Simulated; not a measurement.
# SiO2: interstitial Cu

What does interstitial Cu do to the electrons of SiO2 (I-42d host)? The defect is relaxed in a supercell and its densities are compared with the perfect crystal's.

Program: an electronic-structure code. Level of theory: DFT PBE, scalar-relativistic, plane waves, PAW. These are calculated values, not measurements.

### Step 1. The starting structure

It takes space group I-42d (No. 122, tetragonal). Conventional cell: a = 4.748 Å, b = 4.748 Å, c = 7.488 Å, α = 90.00°, β = 90.00°, γ = 90.00°. Si (site symmetry -4) is surrounded by 4 O at 1.62 Å. Around O (site symmetry 2) lie 2 Si at 1.62 Å.

Structure file:

```
Si O
1.0
     9.49620    0.00000    0.00000
     0.00000    9.49620    0.00000
    -4.74810   -4.74810    7.48800
Si O
16 32
Direct
  0.00000 0.00000 0.00000
  0.00000 0.00000 0.50000
  0.50000 0.00000 0.50000
  0.50000 0.00000 0.00000
  0.00000 0.50000 0.50000
  0.00000 0.50000 0.00000
  0.50000 0.50000 0.00000
  0.50000 0.50000 0.50000
  0.12500 0.37500 0.25000
  0.12500 0.37500 0.75000
  0.62500 0.37500 0.75000
  0.62500 0.37500 0.25000
  0.12500 0.87500 0.75000
  0.12500 0.87500 0.25000
  0.62500 0.87500 0.25000
  0.62500 0.87500 0.75000
  0.31250 0.49919 0.37500
  0.31250 0.49919 0.87500
  0.81250 0.49919 0.87500
  0.81250 0.49919 0.37500
  0.31250 0.99919 0.87500
  0.31250 0.99919 0.37500
  0.81250 0.99919 0.37500
  0.81250 0.99919 0.87500
  0.12419 0.18750 0.12500
  0.12419 0.18750 0.62500
  0.62419 0.18750 0.62500
  0.62419 0.18750 0.12500
  0.12419 0.68750 0.62500
  0.12419 0.68750 0.12500
  0.62419 0.68750 0.12500
  0.62419 0.68750 0.62500
  0.06250 0.37581 0.37500
  0.06250 0.37581 0.87500
  0.56250 0.37581 0.87500
  0.56250 0.37581 0.37500
  0.06250 0.87581 0.87500
  0.06250 0.87581 0.37500
  0.56250 0.87581 0.37500
  0.56250 0.87581 0.87500
  0.00081 0.43750 0.12500
  0.00081 0.43750 0.62500
  0.50081 0.43750 0.62500
  0.50081 0.43750 0.12500
  0.00081 0.93750 0.62500
  0.00081 0.93750 0.12500
  0.50081 0.93750 0.12500
  0.50081 0.93750 0.62500
```

The runs take a perfect supercell of 48 atoms; the defect goes to fractional position (0.667, 0.167, 0.917).

### Step 2. The perfect supercell

The input, input.yaml:

```yaml
crystal:
  lattice:
    - [9.4962, 0.0, 0.0]
    - [0.0, 9.4962, 0.0]
    - [-4.7481, -4.7481, 7.488]
  atoms:
    - { symbol: Si, position: [0.0, 0.0, 0.0] }
    - { symbol: Si, position: [0.0, 0.0, 0.5] }
    - { symbol: Si, position: [0.5, 0.0, 0.5] }
    - { symbol: Si, position: [0.5, 0.0, 0.0] }
    - { symbol: Si, position: [0.0, 0.5, 0.5] }
    - { symbol: Si, position: [0.0, 0.5, 0.0] }
    - { symbol: Si, position: [0.5, 0.5, 0.0] }
    - { symbol: Si, position: [0.5, 0.5, 0.5] }
    - { symbol: Si, position: [0.125, 0.375, 0.25] }
    - { symbol: Si, position: [0.125, 0.375, 0.75] }
    - { symbol: Si, position: [0.625, 0.375, 0.75] }
    - { symbol: Si, position: [0.625, 0.375, 0.25] }
    - { symbol: Si, position: [0.125, 0.875, 0.75] }
    - { symbol: Si, position: [0.125, 0.875, 0.25] }
    - { symbol: Si, position: [0.625, 0.875, 0.25] }
    - { symbol: Si, position: [0.625, 0.875, 0.75] }
    - { symbol: O, position: [0.3125, 0.49919, 0.375] }
    - { symbol: O, position: [0.3125, 0.49919, 0.875] }
    - { symbol: O, position: [0.8125, 0.49919, 0.875] }
    - { symbol: O, position: [0.8125, 0.49919, 0.375] }
    - { symbol: O, position: [0.3125, 0.99919, 0.875] }
    - { symbol: O, position: [0.3125, 0.99919, 0.375] }
    - { symbol: O, position: [0.8125, 0.99919, 0.375] }
    - { symbol: O, position: [0.8125, 0.99919, 0.875] }
    - { symbol: O, position: [0.12419, 0.1875, 0.125] }
    - { symbol: O, position: [0.12419, 0.1875, 0.625] }
    - { symbol: O, position: [0.62419, 0.1875, 0.625] }
    - { symbol: O, position: [0.62419, 0.1875, 0.125] }
    - { symbol: O, position: [0.12419, 0.6875, 0.625] }
    - { symbol: O, position: [0.12419, 0.6875, 0.125] }
    - { symbol: O, position: [0.62419, 0.6875, 0.125] }
    - { symbol: O, position: [0.62419, 0.6875, 0.625] }
    - { symbol: O, position: [0.0625, 0.37581, 0.375] }
    - { symbol: O, position: [0.0625, 0.37581, 0.875] }
    - { symbol: O, position: [0.5625, 0.37581, 0.875] }
    - { symbol: O, position: [0.5625, 0.37581, 0.375] }
    - { symbol: O, position: [0.0625, 0.87581, 0.875] }
    - { symbol: O, position: [0.0625, 0.87581, 0.375] }
    - { symbol: O, position: [0.5625, 0.87581, 0.375] }
    - { symbol: O, position: [0.5625, 0.87581, 0.875] }
    - { symbol: O, position: [0.00081, 0.4375, 0.125] }
    - { symbol: O, position: [0.00081, 0.4375, 0.625] }
    - { symbol: O, position: [0.50081, 0.4375, 0.625] }
    - { symbol: O, position: [0.50081, 0.4375, 0.125] }
    - { symbol: O, position: [0.00081, 0.9375, 0.625] }
    - { symbol: O, position: [0.00081, 0.9375, 0.125] }
    - { symbol: O, position: [0.50081, 0.9375, 0.125] }
    - { symbol: O, position: [0.50081, 0.9375, 0.625] }
basis:
  ecutwfc: 420
  fft_grid_basis: typed
kpoints:
  mp_grid: { grid: [2, 2, 2] }
hamiltonian:
  xc: pbe
  pseudopotentials: { kind: paw }
scf:
  occupations: { method: gaussian, width: 0.05 }
output:
  forces: true
  stress: false
  eigenvalues: true
  bader: false
  write_density: true
  volumetric_format: npy
```

Started as:

```
$ dft run input.yaml --threads 4 --pin off --max-ram 10240MiB --backend cpu --events-out ev --progress --plain --runs-dir out
```

What it wrote, cut to the lines that bear on the results:

```text
Warning: RAYON_NUM_THREADS=4 ignored (pool sized by the plan → 4); use --threads N
[...]
Pseudopotentials: kind: paw
Pseudopotential: Si, paw, valence charge 4, recommended cutoff 420 eV (normal), Si.paw
Pseudopotential: O, paw, valence charge 6, recommended cutoff 420 eV (normal), O.paw
Functional definition: PBE
[...]
Crystal: 48 atoms, lattice volume = 675.251 Å³
Basis set: ecut = 420 eV, 13185 PW (Γ), exchange–correlation on 128×128×144 points (8 copies of the dense FFT grid, shifted against one another)
Bands: 176, of which v1, the nominal top of the filled ones, is band 128 counted from 1 (127 counted from 0)
Symmetry: 64 space group operations
Space group: I-42d (ITA 122), of the structure as read, at distance tolerance 8.8e-5 Å
[...]
SCF iter   6: F=-28384.994834 eV  HF=-28384.994834 eV  |F-HF|=9.46e-9  |Δ(HF+E_count)|=   1.01e-7  Δρ=2.79e-6  dr2=3.40e-8  ethr=3.74e-11  ⟨swp⟩=9.8  Hψ=2659  notcnv=0
[...]
SCF converged after 6 iterations
Free energy (F): -28384.994834 eV
[...]
E sigma→0 (E₀):  -28384.994834 eV
Fermi energy:    4.190209 eV
[...]
--- Forces (eV/Å), atoms counted from 1 ---
  atom   1  Si    -0.00000000     0.00000000     0.00000000
  atom   2  Si    -0.00000000     0.00000000     0.00000000
  atom   3  Si    -0.00000000     0.00000000     0.00000000
  atom   4  Si    -0.00000000     0.00000000    -0.00000000
  atom   5  Si    -0.00000000     0.00000000    -0.00000000
  atom   6  Si    -0.00000000     0.00000000    -0.00000000
  atom   7  Si    -0.00000000     0.00000000    -0.00000000
  atom   8  Si    -0.00000000     0.00000000    -0.00000000
[...]
--- Band table (eV) ---
[...]
```

It took 2.2 s on 4 threads of AMD EPYC 9R45 (Zen 5), shared host; peak memory 2.4 GiB.

### Step 3. Relaxing the defect cell

Atoms within 3.2 Å of the site are nudged at random by about 0.03 Å, and the nearest get small starting moments, so that symmetry and spin can break.

The input, input.yaml:

```yaml
crystal:
  lattice:
    - [9.4962, 0.0, 0.0]
    - [0.0, 9.4962, 0.0]
    - [-4.7481, -4.7481, 7.488]
  atoms:
    - { symbol: Si, position: [0.0, 0.0, 0.0] }
    - { symbol: Si, position: [0.0, 0.0, 0.5] }
    - { symbol: Si, position: [0.4988113703, -0.0008854528, 0.4984778898] }
    - { symbol: Si, position: [0.4979422923, 0.0017793384, -0.0019673651] }
    - { symbol: Si, position: [0.0, 0.5, 0.5] }
    - { symbol: Si, position: [0.0, 0.5, 0.0] }
    - { symbol: Si, position: [0.5, 0.5, 0.0] }
    - { symbol: Si, position: [0.5, 0.5, 0.5] }
    - { symbol: Si, position: [0.125, 0.375, 0.25] }
    - { symbol: Si, position: [0.125, 0.375, 0.75] }
    - { symbol: Si, position: [0.6240780683, 0.3832734525, 0.7490535303] }
    - { symbol: Si, position: [0.625, 0.375, 0.25] }
    - { symbol: Si, position: [0.125, 0.875, 0.75] }
    - { symbol: Si, position: [0.125, 0.875, 0.25] }
    - { symbol: Si, position: [0.625, 0.875, 0.25] }
    - { symbol: Si, position: [0.6315768857, 0.8763811019, 0.7505902066], spin: 0.5 }
    - { symbol: O, position: [0.3125, 0.49919, 0.375] }
    - { symbol: O, position: [0.3125, 0.49919, 0.875] }
    - { symbol: O, position: [0.8125, 0.49919, 0.875] }
    - { symbol: O, position: [0.8125, 0.49919, 0.375] }
    - { symbol: O, position: [0.3125, 0.99919, 0.875] }
    - { symbol: O, position: [0.3125, 0.99919, 0.375] }
    - { symbol: O, position: [0.8125, 0.99919, 0.375] }
    - { symbol: O, position: [0.8139921263, 0.9994444105, 0.8722095581], spin: 0.5 }
    - { symbol: O, position: [0.12419, 0.1875, 0.125] }
    - { symbol: O, position: [0.12419, 0.1875, 0.625] }
    - { symbol: O, position: [0.6212269397, 0.1928861607, 0.6253175933] }
    - { symbol: O, position: [0.6253895267, 0.192282222, 0.1261151168], spin: 0.5 }
    - { symbol: O, position: [0.12419, 0.6875, 0.625] }
    - { symbol: O, position: [0.12419, 0.6875, 0.125] }
    - { symbol: O, position: [0.62419, 0.6875, 0.125] }
    - { symbol: O, position: [0.62419, 0.6875, 0.625] }
    - { symbol: O, position: [0.0625, 0.37581, 0.375] }
    - { symbol: O, position: [0.0625, 0.37581, 0.875] }
    - { symbol: O, position: [0.5575379042, 0.3705974037, 0.8626825484], spin: 0.5 }
    - { symbol: O, position: [0.5625, 0.37581, 0.375] }
    - { symbol: O, position: [0.0625, 0.87581, 0.875] }
    - { symbol: O, position: [0.0625, 0.87581, 0.375] }
    - { symbol: O, position: [0.5625, 0.87581, 0.375] }
    - { symbol: O, position: [0.5644049475, 0.8756839771, 0.873627653] }
    - { symbol: O, position: [0.0054320974, 0.4435577381, 0.1365280895] }
    - { symbol: O, position: [0.00081, 0.4375, 0.625] }
    - { symbol: O, position: [0.50081, 0.4375, 0.625] }
    - { symbol: O, position: [0.50081, 0.4375, 0.125] }
    - { symbol: O, position: [0.00081, 0.9375, 0.625] }
    - { symbol: O, position: [0.00081, 0.9375, 0.125] }
    - { symbol: O, position: [0.50081, 0.9375, 0.125] }
    - { symbol: O, position: [0.4999069414, 0.9383794255, 0.6247073901], spin: 0.5 }
    - { symbol: Cu, position: [0.6665934927, 0.1595947853, 0.9144157758], spin: 0.5 }
magnetization:
  spin_polarized: true
basis:
  ecutwfc: 420
  fft_grid_basis: typed
kpoints:
  mp_grid: { grid: [2, 2, 2] }
hamiltonian:
  xc: pbe
  pseudopotentials: { kind: paw }
scf:
  occupations: { method: gaussian, width: 0.05 }
output:
  forces: true
  stress: false
  eigenvalues: false
  bader: false
  write_density: false
  volumetric_format: npy
  populations: true
relax:
  adjacent_minimum: "off"
  max_steps: 30
  f_tol: 0.05
```

Started as:

```
$ dft run input.yaml --threads 4 --pin off --max-ram 10240MiB --backend cpu --events-out ev --progress --plain --runs-dir out
```

What it wrote:

```text
settings of this run that can trade accuracy for cost: output.eigenvalues: false. Do not mix this run's numbers with those of runs without the same settings; the input reference describes each key
Warning: RAYON_NUM_THREADS=4 ignored (pool sized by the plan → 4); use --threads N
Engine: dft, x86_64-unknown-linux-gnu
[... 3 set-up lines as earlier in the session ...]
Pseudopotential: Cu, paw, valence charge 19, recommended cutoff 420 eV (normal), Cu.paw
[... 1 set-up line as earlier in the session ...]
  parameter kappa = 0.804
  parameter beta = 0.06672455060314922
  exchange = pbe_x(kappa = kappa, mu = beta*pi^2/3)
  correlation = pbe_c(beta = beta)
Crystal: 49 atoms, lattice volume = 675.251 Å³
Basis set: ecut = 420 eV, 13185 PW (Γ), exchange–correlation on 128×128×144 points (8 copies of the dense FFT grid, shifted against one another)
Bands: 188, of which v1, the nominal top of the filled ones, is band 138 counted from 1 (137 counted from 0)
Symmetry: 1 space group operations
Space group: P1 (ITA 1), of the structure as read, at distance tolerance 8.8e-5 Å
Magnetic group: BNS 1.1 (UNI 1), of the structure as read, at distance tolerance 8.8e-5 Å
k-points: 8
Non-local potential: Si, projectors of the file, l = 0: 2, l = 1: 2, l = 2: 2
Non-local potential: O, projectors of the file, l = 0: 2, l = 1: 2, l = 2: 1
Non-local potential: Cu, projectors of the file, l = 0: 3, l = 1: 2, l = 2: 3, l = 3: 1
PAW form: soft (Blöchl's): semilocal exchange-correlation on the pseudo side does not see the compensation charge
PAW one-centre angular grid: Si, 110 points (default); XC on 64 Gauss nodes
PAW one-centre angular grid: O, 110 points (default); XC on 64 Gauss nodes
PAW one-centre angular grid: Cu, 590 points (default); XC on 64 Gauss nodes
Initial density: superposition of atomic densities (chi_scale 0.1, normalization cell, long waves kept (reshape's long-wave potential 0.66 eV rms))
Starting moments: Σ|m| = 3 μB on 6 of 49 sites
Initial wavefunctions: pseudopotential atomic-orbital guess
Functional: x = pbe(κ = 0.804, μ = 0.2195149727645171), c = pbe(β = 0.06672455060314922)
SCF iter   1: F=—  HF=-35038.559277 eV  |F-HF|=—  |Δ(HF+E_count)|=         —  Δρ=7.22e-2 (↑5.98e-2 ↓7.22e-2)  dr2=1.10e2  dr2_m=1.04e0  M=1.000 μB ∫|m|=1.161 μB  β_m=0.30  ethr=3.10e-3  ⟨swp⟩=6.0  Hψ=14400  notcnv=0  defer=269
preconditioner: auto → Resta (q_TF=auto, 2.349 Å⁻¹)  ε∞=2.7  [insulator: Δε(μ)=0.262 eV  Ē_g=17.706 eV  σ=0.050 eV  W_gap=1.00  n_scr=144 (ndim 8)  ℏωp=23.3 eV  f_vac=0.104  D(μ)=0.00/eV (n_scr^D=0)  ε∞_Penn≈2.7]
spin=Collinear: Resta preconditioning applied to the charge; magnetization (m = ρ↑ − ρ↓) channel mixes plain (no charge-response kernel on spin).
SCF iter   2: F=—  HF=-35011.213056 eV  |F-HF|=—  |Δ(HF+E_count)|=    2.73e1  Δρ=3.33e-2 (↑2.71e-2 ↓3.33e-2)  dr2=2.61e1  dr2_m=5.64e-1  M=1.000 μB ∫|m|=1.120 μB  β_m=0.30  ethr=3.10e-3  ⟨swp⟩=3.1  Hψ=6304  notcnv=0  defer=727
SCF iter   3: F=—  HF=-35004.806250 eV  |F-HF|=—  |Δ(HF+E_count)|=    6.41e0  Δρ=1.83e-2 (↑1.83e-2 ↓1.57e-2)  dr2=3.38e0  dr2_m=3.42e-1  M=0.800 μB ∫|m|=0.891 μB  β_m=0.30  ethr=3.10e-3  ⟨swp⟩=3.1  Hψ=5537  notcnv=0  defer=724
SCF iter   4: F=—  HF=-35004.724121 eV  |F-HF|=—  |Δ(HF+E_count)|=   8.21e-2  Δρ=9.32e-3 (↑5.57e-3 ↓9.32e-3)  dr2=5.02e-1  dr2_m=1.98e-1  M=0.750 μB ∫|m|=0.816 μB  β_m=0.30  ethr=1.23e-3  ⟨swp⟩=3.5  Hψ=5867  notcnv=0  defer=700
SCF iter   5: F=—  HF=-35004.789861 eV  |F-HF|=—  |Δ(HF+E_count)|=   6.57e-2  Δρ=9.89e-3 (↑9.89e-3 ↓5.38e-3)  dr2=9.67e-1  dr2_m=1.06e-1  M=0.750 μB ∫|m|=0.798 μB  β_m=0.30  ethr=1.83e-4  ⟨swp⟩=3.3  Hψ=5953  notcnv=0  defer=701
SCF iter   6: F=—  HF=-35004.703219 eV  |F-HF|=—  |Δ(HF+E_count)|=   8.66e-2  Δρ=5.59e-3 (↑5.59e-3 ↓2.86e-3)  dr2=2.45e-1  dr2_m=5.85e-2  M=0.750 μB ∫|m|=0.793 μB  β_m=0.30  ethr=1.83e-4  ⟨swp⟩=2.0  Hψ=3657  notcnv=0  defer=700
[... 116 lines left out ...]
    - { symbol: O, position: [0.8125268803849278, 0.5027163158060013, 0.38070559591068037] }
    - { symbol: O, position: [0.3207937481344004, 0.9990001337272552, 0.8710641113489278] }
    - { symbol: O, position: [0.309527542059286, 1.0000522353434627, 0.36892380932464736] }
    - { symbol: O, position: [0.8084576324205294, 0.9937323464300682, 0.37192953158487163] }
    - { symbol: O, position: [0.8159128105635807, 0.9895277413849002, 0.853839418028572] }
    - { symbol: O, position: [0.1225755961891345, 0.19444126051262328, 0.11956923383228524] }
    - { symbol: O, position: [0.11994306143133038, 0.18829830435200431, 0.6249750914229055] }
    - { symbol: O, position: [0.6200535794348714, 0.18419824212589997, 0.6159802534082626] }
    - { symbol: O, position: [0.633137187709779, 0.18172258123629942, 0.1414597537244504] }
    - { symbol: O, position: [0.12910988480334704, 0.6868883007674469, 0.6273094057781096] }
    - { symbol: O, position: [0.1154545328627028, 0.6912645559507218, 0.11180656915667894] }
    - { symbol: O, position: [0.6256077844833402, 0.6769165575640154, 0.1247548201580104] }
    - { symbol: O, position: [0.6252902730951321, 0.6841071379314805, 0.6209107201542616] }
    - { symbol: O, position: [0.06540627647500828, 0.37633037375460987, 0.37965318943200865] }
    - { symbol: O, position: [0.05040028913954814, 0.37161376273905034, 0.8720720094912859] }
    - { symbol: O, position: [0.5387951275160545, 0.3641898709445471, 0.8557509379062279] }
    - { symbol: O, position: [0.5604746408658745, 0.37106803242627495, 0.37495505482278546] }
    - { symbol: O, position: [0.07807038508444653, 0.8816599566368497, 0.8847600824742295] }
    - { symbol: O, position: [0.06062823348694654, 0.8770515547310018, 0.37076522775205173] }
    - { symbol: O, position: [0.5568375192444187, 0.8678774472978592, 0.36827948534863253] }
    - { symbol: O, position: [0.5734572706655747, 0.8746705861142814, 0.8770500398712703] }
    - { symbol: O, position: [0.006532627589481962, 0.4591787969154958, 0.1411631012773281] }
    - { symbol: O, position: [-0.002676135660744816, 0.4395196897597061, 0.6277646610435861] }
    - { symbol: O, position: [0.4937831842256845, 0.43581405104321524, 0.6213076746320104] }
    - { symbol: O, position: [0.495922693615879, 0.424990509703618, 0.12028033159403607] }
    - { symbol: O, position: [0.0038023505458074647, 0.9354338381510181, 0.6248455200779856] }
    - { symbol: O, position: [-0.0024932178479257494, 0.9470953084139072, 0.12413010348731851] }
    - { symbol: O, position: [0.4950534606580246, 0.9201120206003773, 0.1118407163475362] }
    - { symbol: O, position: [0.4943948245322765, 0.9307529779135716, 0.6160400494839531] }
    - { symbol: Cu, position: [0.7481766551709512, 0.24801874886523445, 0.997891015356044] }
--- Löwdin populations: 49 sites ---
  site symbol       q [e]    m [muB]
     0     Si      2.2166     0.0068
     1     Si      2.2016     0.0008
     2     Si      2.2089     0.0022
     3     Si      2.2166     0.0068
     4     Si      2.2089     0.0022
     5     Si      2.2163     0.0068
     6     Si      2.2162     0.0067
     7     Si      2.2120     0.0066
     8     Si      2.2423     0.0149
     9     Si      2.2050     0.0025
    10     Si      2.2414     0.0144
    11     Si      2.2409     0.0140
    12     Si      2.2050     0.0025
    13     Si      2.2050     0.0025
    14     Si      2.2050     0.0025
    15     Si      2.2423     0.0148
    16      O      6.7858     0.0010
    17      O      6.7843     0.0018
    18      O      6.7804     0.0066
    19      O      6.7817     0.0079
    20      O      6.7846     0.0015
    21      O      6.7864     0.0008
    22      O      6.7860     0.0004
    23      O      6.7875     0.0385
    24      O      6.7803     0.0069
    25      O      6.7860     0.0004
    26      O      6.7816     0.0082
    27      O      6.7880     0.0384
    28      O      6.7864     0.0008
    29      O      6.7843     0.0018
    30      O      6.7847     0.0015
    31      O      6.7859     0.0010
    32      O      6.7815     0.0083
    33      O      6.7846     0.0015
    34      O      6.7882     0.0382
    35      O      6.7858     0.0010
    36      O      6.7842     0.0018
    37      O      6.7860     0.0004
    38      O      6.7865     0.0008
    39      O      6.7802     0.0070
    40      O      6.7879     0.0383
    41      O      6.7864     0.0008
    42      O      6.7858     0.0010
    43      O      6.7804     0.0066
    44      O      6.7859     0.0004
    45      O      6.7845     0.0015
    46      O      6.7842     0.0018
    47      O      6.7816     0.0083
    48     Cu     18.8050     0.6366
  spilling = 0.013104 (of n_electrons = 275.000000)
settings of this run that can trade accuracy for cost: output.eigenvalues: false. Do not mix this run's numbers with those of runs without the same settings; the input reference describes each key
```

Run time: 92 s. Hardware: 4 threads of AMD EPYC 9R45 (Zen 5), shared host; peak memory 3.6 GiB.

```
step  energy from step 1 (eV)  largest force component (eV/Å)
   1                    0.000                           2.430
   2                   -0.543                           1.727
   3                   -1.041                           0.517
   4                   -1.180                           0.323
   5                   -1.255                           0.188
   6                   -1.302                           0.056
   7                   -1.304                           0.008
```

(Continued in part 2 of 3.)
